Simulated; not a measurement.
# MgSe+ (doublet): wave-function methods side by side at distance Se1–Mg2 = 3.285 Å, cc-pVDZ

Aim: climb from Hartree-Fock through coupled cluster and multireference methods for MgSe+ (doublet) at one geometry and basis, and see what each rung misses.

Program: an electronic-structure code, Gaussian basis. Level of theory: cc-pVDZ, core rule «outside noble gas», up to 19 orbitals frozen. These are calculated values, not measurements.

To be run: UHF; CCSD(T) on ROHF; CCSD(T) on UHF; BCCD(T) on ROHF; CISD as a restricted active space (open shells left free, so some higher excitations enter); CCSDT(Q) on ROHF; CCSDT(Q) on UHF; CASSCF and MRCISD+Q, 3 electrons in 3 orbitals; CASSCF and NEVPT2, 3 electrons in 3 orbitals; Full CI; Full CI in the symmetry of the determinant.

42 further runs of the same task are left out: 23 for a known fault of the program, 15 that didn't finish, 4 set aside as unsound or not needed. Runs told in other sessions of the task aren't counted.

**1. The geometry**

The geometry derives from a PBE0/def2-TZVP stationary point (not a proven minimum). One bond is set to the value named and the two fragments are kept rigid. No spin-orbit coupling is included. The filled d shell of Se may be among the frozen orbitals whatever the setting's name suggests.

2 atoms, charge 1, spin multiplicity 2.

Atoms are counted from 1 here; the program's logs count them from 0.

No contacts short enough for the rule that draws bonds.

As a file:

```
atom   x (Å)   y (Å)   z (Å)
 Se1  0.0000  0.0000  0.0000
 Mg2  0.0000  0.0000  3.2850
```

In the tables R marks a restricted open-shell determinant and U an unrestricted one; 'pair' is the active space of 3 electrons in 3 orbitals; energies count from the table's Hartree-Fock row.

**2. UHF**

Input file in.yaml:

```yaml
crystal:
  periodic: [false, false, false]
  atoms:
    - {symbol: Se, position_ang: [0.000000, 0.000000, 0.000000]}
    - {symbol: Mg, position_ang: [0.000000, 0.000000, 3.285000]}
basis:
  gaussian: {orbitals: cc-pVDZ}
total_charge: 1
magnetization: {spin_polarized: true, initial_magnetization: 1}
hamiltonian: {xc: hf}
output: {orbitals: {seedname: orbitals}}
```

Launch:

```sh
> dft run in.yaml --threads 1 --pin off --events-out ev --progress --plain --max-ram 2393MiB
```

Log:

```text
Functional definition: HF
  name "HF"
  cite "Fock, Z. Phys. 61, 126 (1930) doi:10.1007/BF01340294"
  parent pbe
  exchange = exact_x
  correlation = 0
490 factors; integrals over basis functions are off by at most 5.7e-4 eV
mean field evaluation 1: about -70722.0759 eV, gradient 1.7e1 eV
mean field evaluation 2: about -70722.0797 eV, gradient 1.7e1 eV
mean field evaluation 4: about -70725.8324 eV, gradient 2.1e0 eV
mean field evaluation 8: about -70725.8406 eV, gradient 2.0e-1 eV
mean field evaluation 16: about -70726.9827 eV, gradient 4.0e-4 eV
mean field evaluation 32: about -70726.9718 eV, gradient 6.5e-1 eV
mean field evaluation 64: about -70726.8283 eV, gradient 3.3e0 eV
mean field evaluation 96: about -70725.8888 eV, gradient 5.6e0 eV
mean field evaluation 128: about -70727.3336 eV, gradient 9.5e-1 eV
mean field evaluation 160: about -70723.6147 eV, gradient 6.2e0 eV
mean field evaluation 192: about -70725.8347 eV, gradient 2.0e-1 eV
mean field -70727.36669987 eV, -2599.1827854894 hartree, gradient 8.0e-6 eV, S^2 1.759183; 6 other end points of the search recorded, 0 dependent functions left out
reference -70727.36669987 eV, -2599.1827854894 hartree; 23, 22 occupied and 22, 23 virtual orbitals, 490 factors
Total energy: -70727.36669987 eV, -2599.1827854894 hartree
```

Run time: 2.9 s. Hardware: 1 thread of Arm Neoverse V1, shared host.

From the report: ⟨S²⟩ of the determinant 1.759 (pure doublet: 0.75). The determinant of HF (⟨S²⟩ 1.76) is far from a pure spin state, so its energy mixes those of several spin states; that is harmless only where they are near-degenerate.

**3. CCSD(T) on ROHF**

Input file in.yaml:

```yaml
crystal:
  periodic: [false, false, false]
  atoms:
    - {symbol: Se, position_ang: [0.000000, 0.000000, 0.000000]}
    - {symbol: Mg, position_ang: [0.000000, 0.000000, 3.285000]}
basis:
  gaussian: {orbitals: cc-pVDZ}
total_charge: 1
magnetization: {spin_polarized: false, initial_magnetization: 1}
correlation: {method: ccsd_t, electrons: outside_noble_gas}
output: {forces: true}
```

The command is unchanged.

Log, cut to the lines that bear on the results:

```text
Functional definition: HF
  name "HF"
  cite "Fock, Z. Phys. 61, 126 (1930) doi:10.1007/BF01340294"
  parent pbe
[...]
490 factors; integrals over basis functions are off by at most 5.7e-4 eV
[...]
mean field -70725.75472637 eV, -2599.1235465558 hartree, gradient 1.1e-6 eV, S^2 0.750000; 11 other end points of the search recorded, 0 dependent functions left out
[...]
determinant -70725.75472637 eV, -2599.1235465558 hartree, with singles and doubles -70729.56745245 eV, -2599.2636616548 hartree
determinant -70725.25834471 eV, -2599.1053048662 hartree, with singles and doubles -70728.35465455 eV, -2599.2190921540 hartree
determinant -70724.47515257 eV, -2599.0765230859 hartree, with singles and doubles -70727.67245648 eV, -2599.1940218374 hartree
determinant -70725.75472637 eV, -2599.1235465558 hartree, with singles and doubles -70729.54757553 eV, -2599.2629311916 hartree
unrestricted determinant -70727.36669987 eV, -2599.1827854894 hartree, S^2 1.7592
19 core orbitals not correlated: weight in the atoms' cores, before any rotation towards them, 1.000 or more for the frozen orbitals, at most 0.000 for the correlated occupied ones
reference -70725.75472637 eV, -2599.1235465558 hartree; 4, 3 occupied and 22, 23 virtual orbitals, 490 factors
second order -2.97895221 eV of doubles, -0.06859431 eV of singles
cycle   1  -3.79660576 eV  change   -3.8e-3 eV  update   9.4e-3
[...]
cycle  16  -3.81274932 eV  change    1.2e-7 eV  update   3.9e-7
perturbative correction -0.16074240 eV, -0.0059071743 hartree
[...]
Total energy: -70729.72821809 eV, -2599.2695696830 hartree
Atom 0 at     0.000000     0.000000     0.000000 Å, force    -0.000000    -0.000000     1.117673 eV/Å
Atom 1 at     0.000000     0.000000     3.285000 Å, force     0.000000    -0.000000    -1.117673 eV/Å
Dipole moment:     0.000000     0.000000     2.310050 e Å
```

Wall time 11 s (1 thread of Arm Neoverse V1, shared host).

From the report: correlation -3.9735 eV; T1 0.081; largest double amplitude 0.28.

**4. CCSD(T) on UHF**

Edit in.yaml of step 3 so:

```diff
@@ -8,3 +8,3 @@
 total_charge: 1
-magnetization: {spin_polarized: false, initial_magnetization: 1}
+magnetization: {spin_polarized: true, initial_magnetization: 1}
 correlation: {method: ccsd_t, electrons: outside_noble_gas}
```

The command is unchanged.

Log, cut to the lines that bear on the results:

```text
Functional definition: HF
  name "HF"
  cite "Fock, Z. Phys. 61, 126 (1930) doi:10.1007/BF01340294"
  parent pbe
[...]
490 factors; integrals over basis functions are off by at most 5.7e-4 eV
[...]
mean field -70727.36669987 eV, -2599.1827854894 hartree, gradient 2.5e-6 eV, S^2 1.759183; 21 other end points of the search recorded, 0 dependent functions left out
determinant -70727.36669987 eV, -2599.1827854894 hartree, with singles and doubles -70729.86058233 eV, -2599.2744339794 hartree
determinant -70726.98269632 eV, -2599.1686736189 hartree, with singles and doubles -70729.59410861 eV, -2599.2646412508 hartree
determinant -70726.87082413 eV, -2599.1645623919 hartree, with singles and doubles -70729.44285471 eV, -2599.2590827723 hartree
determinant -70726.54819598 eV, -2599.1527060262 hartree, with singles and doubles -70729.28405926 eV, -2599.2532471472 hartree
[...]
determinant -70725.84077606 eV, -2599.1267088235 hartree, with singles and doubles -70729.56435184 eV, -2599.2635477096 hartree
19 core orbitals not correlated: weight in the atoms' cores, before any rotation towards them, 1.000 or more for the frozen orbitals, at most 0.000 for the correlated occupied ones
reference -70727.36669987 eV, -2599.1827854894 hartree; 4, 3 occupied and 22, 23 virtual orbitals, 490 factors
second order -2.03134876 eV of doubles, -0.00000000 eV of singles
cycle   1  -2.50157163 eV  change    1.8e-7 eV  update   2.1e-6
[...]
cycle   4  -2.50157096 eV  change    7.5e-8 eV  update   1.7e-7
perturbative correction -0.04387812 eV, -0.0016124912 hartree
[...]
Total energy: -70729.91214896 eV, -2599.2763290177 hartree
Atom 0 at     0.000000     0.000000     0.000000 Å, force    -0.000000     0.000000     0.465551 eV/Å
Atom 1 at     0.000000     0.000000     3.285000 Å, force     0.000000    -0.000000    -0.465551 eV/Å
Dipole moment:    -0.000000     0.000000     1.571782 e Å
```

It took 19 s on 1 thread of Arm Neoverse V1, shared host.

From the report: ⟨S²⟩ of the determinant 1.759 (pure doublet: 0.75); correlation -2.5454 eV; T1 0.014; largest double amplitude 0.04. The determinant of CCSD(T) (⟨S²⟩ 1.76) is far from a pure spin state, so its energy mixes those of several spin states; high orders of coupled cluster remove much of that, low ones don't.

**5. BCCD(T) on ROHF**

Input file in.yaml:

```yaml
crystal:
  periodic: [false, false, false]
  atoms:
    - {symbol: Se, position_ang: [0.000000, 0.000000, 0.000000]}
    - {symbol: Mg, position_ang: [0.000000, 0.000000, 3.285000]}
basis:
  gaussian: {orbitals: cc-pVDZ}
total_charge: 1
magnetization: {spin_polarized: false, initial_magnetization: 1}
correlation: {method: bccd_t, electrons: outside_noble_gas}
```

Same command.

Log, cut to the lines that bear on the results:

```text
Functional definition: HF
  name "HF"
  cite "Fock, Z. Phys. 61, 126 (1930) doi:10.1007/BF01340294"
  parent pbe
[...]
490 factors; integrals over basis functions are off by at most 5.7e-4 eV
[...]
mean field -70725.75472637 eV, -2599.1235465558 hartree, gradient 1.1e-6 eV, S^2 0.750000; 11 other end points of the search recorded, 0 dependent functions left out
[...]
determinant -70725.75472637 eV, -2599.1235465558 hartree, with singles and doubles -70729.56745245 eV, -2599.2636616548 hartree
determinant -70725.25834471 eV, -2599.1053048662 hartree, with singles and doubles -70728.35465455 eV, -2599.2190921540 hartree
determinant -70724.47515257 eV, -2599.0765230859 hartree, with singles and doubles -70727.67245648 eV, -2599.1940218374 hartree
determinant -70725.75472637 eV, -2599.1235465558 hartree, with singles and doubles -70729.54757553 eV, -2599.2629311916 hartree
unrestricted determinant -70727.36669987 eV, -2599.1827854894 hartree, S^2 1.7592
19 core orbitals not correlated: weight in the atoms' cores, before any rotation towards them, 1.000 or more for the frozen orbitals, at most 0.000 for the correlated occupied ones
reference -70725.75472637 eV, -2599.1235465558 hartree; 4, 3 occupied and 22, 23 virtual orbitals, 490 factors
second order -2.97895221 eV of doubles, -0.06859431 eV of singles
cycle   1  -3.82360551 eV  change   -3.1e-2 eV  update   3.0e-2
[...]
cycle  18  -3.85860484 eV  change    6.0e-7 eV  update   3.5e-6
perturbative correction -0.09157183 eV, -0.0033652026 hartree
Total energy: -70729.70490304 eV, -2599.2687128707 hartree
```

It took 10 s on 1 thread of Arm Neoverse V1, shared host.

From the report: correlation -3.9502 eV; largest double amplitude 0.18.

**6. CISD as a restricted active space (open shells left free, so some higher excitations enter)**

Edit in.yaml of step 5 so:

```diff
@@ -9,2 +9,2 @@
 magnetization: {spin_polarized: false, initial_magnetization: 1}
-correlation: {method: bccd_t, electrons: outside_noble_gas}
+correlation: {active_space: {ras: {orbitals: [3, 1, 22], electrons: 7, max_holes: 2, max_particles: 2}, fixed_orbitals: true}}
```

The command is unchanged.

Log, cut to the lines that bear on the results:

```text
Functional definition: HF
  name "HF"
  cite "Fock, Z. Phys. 61, 126 (1930) doi:10.1007/BF01340294"
  parent pbe
[...]
490 factors; integrals over basis functions are off by at most 5.7e-4 eV
[...]
mean field -70725.75472637 eV, -2599.1235465558 hartree, gradient 2.4e-6 eV, S^2 0.750000; 11 other end points of the search recorded, 0 dependent functions left out
reference -70725.75472637 eV, -2599.1235465558 hartree; 23, 22 occupied and 22, 23 virtual orbitals, 490 factors
state -70729.28417246 eV, -2599.2532513070 hartree
Total energy: -70729.28417246 eV, -2599.2532513070 hartree
```

It took 3.5 s on 1 thread of Arm Neoverse V1, shared host.

From the report: 3,204 determinants.

**7. CCSDT(Q) on ROHF**

Edit in.yaml of step 6 so:

```diff
@@ -9,2 +9,2 @@
 magnetization: {spin_polarized: false, initial_magnetization: 1}
-correlation: {active_space: {ras: {orbitals: [3, 1, 22], electrons: 7, max_holes: 2, max_particles: 2}, fixed_orbitals: true}}
+correlation: {method: ccsdt_q, electrons: outside_noble_gas}
```

The command is unchanged.

Log, cut to the lines that bear on the results:

```text
Functional definition: HF
  name "HF"
  cite "Fock, Z. Phys. 61, 126 (1930) doi:10.1007/BF01340294"
  parent pbe
[...]
831 factors; integrals over basis functions are off by at most 1.4e-7 eV
[...]
mean field -70725.75474041 eV, -2599.1235470717 hartree, gradient 5.0e-6 eV, S^2 0.750000; 11 other end points of the search recorded, 0 dependent functions left out
[...]
determinant -70725.75474041 eV, -2599.1235470717 hartree, with singles and doubles -70729.56747775 eV, -2599.2636625847 hartree
determinant -70725.25836110 eV, -2599.1053054686 hartree, with singles and doubles -70728.35466872 eV, -2599.2190926748 hartree
determinant -70724.47517962 eV, -2599.0765240801 hartree, with singles and doubles -70727.67246897 eV, -2599.1940222963 hartree
determinant -70725.75474041 eV, -2599.1235470717 hartree, with singles and doubles -70729.54758941 eV, -2599.2629317017 hartree
unrestricted determinant -70727.36671536 eV, -2599.1827860583 hartree, S^2 1.7592
19 core orbitals not correlated: weight in the atoms' cores, before any rotation towards them, 1.000 or more for the frozen orbitals, at most 0.000 for the correlated occupied ones
reference -70725.75474041 eV, -2599.1235470717 hartree; 4, 3 occupied and 22, 23 virtual orbitals, 831 factors
second order -2.97896714 eV of doubles, -0.06859413 eV of singles
cycle   1  -3.45748816 eV  change   -4.1e-1 eV  update   1.0e-1
[...]
cycle  31  -4.01213564 eV  change    5.8e-8 eV  update   7.1e-7
perturbative correction -0.01683693 eV, -0.0006187458 hartree
Total energy: -70729.78371298 eV, -2599.2716090827 hartree
```

Wall time 18 s (1 thread of Arm Neoverse V1, shared host).

From the report: correlation -4.0290 eV; T1 0.061; largest double amplitude 0.34.

(Continued in part 2 of 2.)
